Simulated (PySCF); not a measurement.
# CH5BClP (SMILES CB(P)Cl): PBE/6-31G

Aim: the vertical ionisation energy of CH5BClP at PBE/6-31G, from 2 runs. 

The calculation is run with PySCF 2.14.0.

## 1. The system as given

CH5BClP has 9 atoms, charge 0, and is taken as a singlet. SMILES: `CB(P)Cl`. The coordinates come from a GFN2-xTB relaxation. This is one conformer, not always the lowest.

Bond lengths: C1–B2 1.579 Å, B2–P3 1.903 Å, B2–Cl4 1.712 Å, C1–H5 1.091 Å, C1–H6 1.089 Å, C1–H7 1.087 Å, P3–H8 1.382 Å, P3–H9 1.381 Å. Some angles: C1–B2–P3 121.7°, C1–B2–Cl4 120.2°, P3–B2–Cl4 117.6°, B2–C1–H5 109.3°, B2–C1–H6 112.5°, B2–C1–H7 113.4°, B2–P3–H8 98.4°, B2–P3–H9 98.6°, H5–C1–H6 105.8°, H5–C1–H7 107.2°.

## 2. The energy at PBE/6-31G

File calc.py:

```python
from pyscf import gto, dft

molecule = gto.M(
    atom=[
    ('C', (-0.104010, 1.173610, -0.518770)),
    ('B', (-0.220220, -0.393650, -0.369930)),
    ('P', (0.906160, -1.373220, 0.810870)),
    ('Cl', (-1.229290, -1.287310, -1.425480)),
    ('H', (0.849320, 1.422560, -0.988050)),
    ('H', (-0.103370, 1.684690, 0.442660)),
    ('H', (-0.887940, 1.609040, -1.133070)),
    ('H', (-0.025350, -2.287020, 1.266340)),
    ('H', (0.814710, -0.548720, 1.915420)),
],
    verbose=4,
    spin=0,
    max_memory=1860,
    basis='6-31g',
)

mf = dft.RKS(molecule)
mf.xc = 'pbe'
mf.conv_tol = 1e-10
mf.grids.level = 4
mf.kernel()
if not mf.converged:
    mf = mf.newton().run(mf.mo_coeff, mf.mo_occ)

energy = mf.e_tot
print('E(%s) = %.9f' % ('PBE', energy))
```

Started as:

```sh
$ OMP_NUM_THREADS=1 python calc.py
```

The log of the run:

```text
PySCF version 2.14.0

[INPUT] num. atoms = 9
[INPUT] num. electrons = 48
[INPUT] charge = 0
[INPUT] spin (= nelec alpha-beta = 2S) = 0
[INPUT] symmetry False subgroup None
[INPUT] Mole.unit = angstrom
[INPUT] Symbol           X                Y                Z      unit          X                Y                Z       unit  Magmom
[INPUT]  1 C     -0.104010000000   1.173610000000  -0.518770000000 AA   -0.196550414216   2.217801477051  -0.980333221641 Bohr   0.0
[INPUT]  2 B     -0.220220000000  -0.393650000000  -0.369930000000 AA   -0.416155487152  -0.743890688935  -0.699066385260 Bohr   0.0
[INPUT]  3 P      0.906160000000  -1.373220000000   0.810870000000 AA    1.712394225036  -2.595009708775   1.532322222626 Bohr   0.0
[INPUT]  4 Cl    -1.229290000000  -1.287310000000  -1.425480000000 AA   -2.323021427667  -2.432663337414  -2.693766796045 Bohr   0.0
[INPUT]  5 H      0.849320000000   1.422560000000  -0.988050000000 AA    1.604982192116   2.688248795761  -1.867143897377 Bohr   0.0
[INPUT]  6 H     -0.103370000000   1.684690000000   0.442660000000 AA   -0.195340989496   3.183602704794   0.836506166300 Bohr   0.0
[INPUT]  7 H     -0.887940000000   1.609040000000  -1.133070000000 AA   -1.677963415046   3.040644923470  -2.141191979961 Bohr   0.0
[INPUT]  8 H     -0.025350000000  -2.287020000000   1.266340000000 AA   -0.047904557258  -4.321841441403   2.393035780582 Bohr   0.0
[INPUT]  9 H      0.814710000000  -0.548720000000   1.915420000000 AA    1.539578770944  -1.036930519071   3.619619213514 Bohr   0.0

nuclear repulsion = 185.191727859431
number of shells = 34
number of NR pGTOs = 156
number of NR cGTOs = 54
basis = 6-31g
ecp = {}

******** <class 'pyscf.dft.rks.RKS'> ********
method = RKS
initial guess = minao
damping factor = 0
level_shift factor = 0
DIIS = <class 'pyscf.scf.diis.CDIIS'>
diis_start_cycle = 1
diis_space = 8
diis_damp = 0
SCF conv_tol = 1e-10
SCF conv_tol_grad = None
SCF max_cycles = 50
direct_scf = True
direct_scf_tol = 1e-13
XC library pyscf.dft.libxc version 7.0.0
    S. Lehtola, C. Steigemann, M. J.T. Oliveira, and M. A.L. Marques.,  SoftwareX 7, 1–5 (2018)
XC functionals = pbe
    J. P. Perdew, K. Burke, and M. Ernzerhof.,  Phys. Rev. Lett. 77, 3865 (1996)
    J. P. Perdew, K. Burke, and M. Ernzerhof.,  Phys. Rev. Lett. 78, 1396 (1997)
    J. P. Perdew, K. Burke, and M. Ernzerhof.,  Phys. Rev. Lett. 77, 3865 (1996)
    J. P. Perdew, K. Burke, and M. Ernzerhof.,  Phys. Rev. Lett. 78, 1396 (1997)
radial grids:
    Treutler-Ahlrichs [JCP 102, 346 (1995); DOI:10.1063/1.469408] (M4) radial grids

becke partition: Becke, JCP 88, 2547 (1988); DOI:10.1063/1.454033
pruning grids: <function nwchem_prune>
grids dens level: 4
symmetrized grids: False
atomic radii adjust function: <function treutler_atomic_radii_adjust>
small_rho_cutoff = 0
Set gradient conv threshold to 1e-05
Initial guess from minao.
tot grids = 193016
init E= -867.2227393278
  HOMO = -0.27979386257141  LUMO = -0.109328885172875  gap/eV = 4.63859
cycle= 1 E= -866.950948993981  delta_E= 0.272  |g|= 0.422  |ddm|= 2.87
  HOMO = -0.190926324273941  LUMO = -0.0513389987474526  gap/eV = 3.79836
cycle= 2 E= -866.910817627917  delta_E= 0.0401  |g|= 0.563  |ddm|= 1.13
  HOMO = -0.219900956057708  LUMO = -0.0687331883480105  gap/eV = 4.11348
cycle= 3 E= -867.002422367014  delta_E= -0.0916  |g|= 0.0326  |ddm|= 0.639
  HOMO = -0.226715510546716  LUMO = -0.0723903604798954  gap/eV = 4.19940
cycle= 4 E= -867.002732265135  delta_E= -0.00031  |g|= 0.0142  |ddm|= 0.079
  HOMO = -0.225513531081296  LUMO = -0.0726116772055398  gap/eV = 4.16067
cycle= 5 E= -867.002796276558  delta_E= -6.4e-05  |g|= 0.00453  |ddm|= 0.0258
  HOMO = -0.225325789828162  LUMO = -0.07192540830343  gap/eV = 4.17424
cycle= 6 E= -867.002803444725  delta_E= -7.17e-06  |g|= 0.000874  |ddm|= 0.00847
  HOMO = -0.225311141840379  LUMO = -0.0720214456773369  gap/eV = 4.17123
cycle= 7 E= -867.002803774887  delta_E= -3.3e-07  |g|= 0.000123  |ddm|= 0.00218
  HOMO = -0.225320718371791  LUMO = -0.072021004944427  gap/eV = 4.17150
cycle= 8 E= -867.002803782843  delta_E= -7.96e-09  |g|= 2.11e-05  |ddm|= 0.000393
  HOMO = -0.225318525403678  LUMO = -0.0720218485385606  gap/eV = 4.17142
cycle= 9 E= -867.002803782951  delta_E= -1.07e-10  |g|= 1.25e-05  |ddm|= 6.02e-05
  HOMO = -0.225319830254739  LUMO = -0.0720217695453222  gap/eV = 4.17145
cycle= 10 E= -867.002803783009  delta_E= -5.87e-11  |g|= 1.63e-06  |ddm|= 2.53e-05
  HOMO = -0.225319579709887  LUMO = -0.0720219604566676  gap/eV = 4.17144
Extra cycle  E= -867.00280378301  delta_E= -4.55e-13  |g|= 2.24e-06  |ddm|= 9.17e-06
converged SCF energy = -867.00280378301
E(PBE) = -867.002803783
```

Wall time 8.7 s (1 thread of Arm Neoverse V1, shared host); peak memory 0.31 GiB.

## 3. The doublet cation, same level

File run.py:

```python
from pyscf import gto, dft

mol = gto.M(
    atom=[
    ('C', (-0.104010, 1.173610, -0.518770)),
    ('B', (-0.220220, -0.393650, -0.369930)),
    ('P', (0.906160, -1.373220, 0.810870)),
    ('Cl', (-1.229290, -1.287310, -1.425480)),
    ('H', (0.849320, 1.422560, -0.988050)),
    ('H', (-0.103370, 1.684690, 0.442660)),
    ('H', (-0.887940, 1.609040, -1.133070)),
    ('H', (-0.025350, -2.287020, 1.266340)),
    ('H', (0.814710, -0.548720, 1.915420)),
],
    charge=1,
    max_memory=1860,
    verbose=3,
    basis='6-31g',
    spin=1,
)

myscf = dft.UKS(mol, xc='pbe')
myscf.grids.level = 4
myscf.conv_tol = 1e-10
myscf.kernel()
if not myscf.converged:
    myscf = myscf.newton().run(myscf.mo_coeff, myscf.mo_occ)

energy = myscf.e_tot
print('E(%s) = %.9f' % ('PBE', energy))
```

Started as:

```sh
$ OMP_NUM_THREADS=1 python run.py
```

The log of the run:

```text
converged SCF energy = -866.663350460339  <S^2> = 0.75228265  2S+1 = 2.0022814
E(PBE) = -866.663350460
```

It took 17 s on 1 thread of Arm Neoverse V1, shared host; peak memory 0.32 GiB.

## 4. What came out

Level: PBE/6-31G.

| quantity | value |
| --- | --- |
| singlet CH5BClP: total energy | -867.00280 Eh |
| singlet CH5BClP: dipole moment | 1.79 D |
| singlet CH5BClP: HOMO energy | -6.13 eV |
| singlet CH5BClP: LUMO energy | -1.96 eV |
| singlet CH5BClP: HOMO–LUMO gap | 4.17 eV |
| doublet cation: total energy | -866.66335 Eh |
| doublet cation: HOMO energy (highest over α and β) | -13.05 eV |
| doublet cation: LUMO energy (lowest over α and β) | -12.26 eV |
| doublet cation: ⟨S²⟩ | 0.752 |
| vertical ionisation energy (to the doublet cation) | 9.237 eV |

In words: Removing an electron at fixed nuclei costs 9.24 eV (213 kcal/mol). −ε(HOMO) before ionisation, 6.13 eV, is 3.11 eV below this ionisation energy.
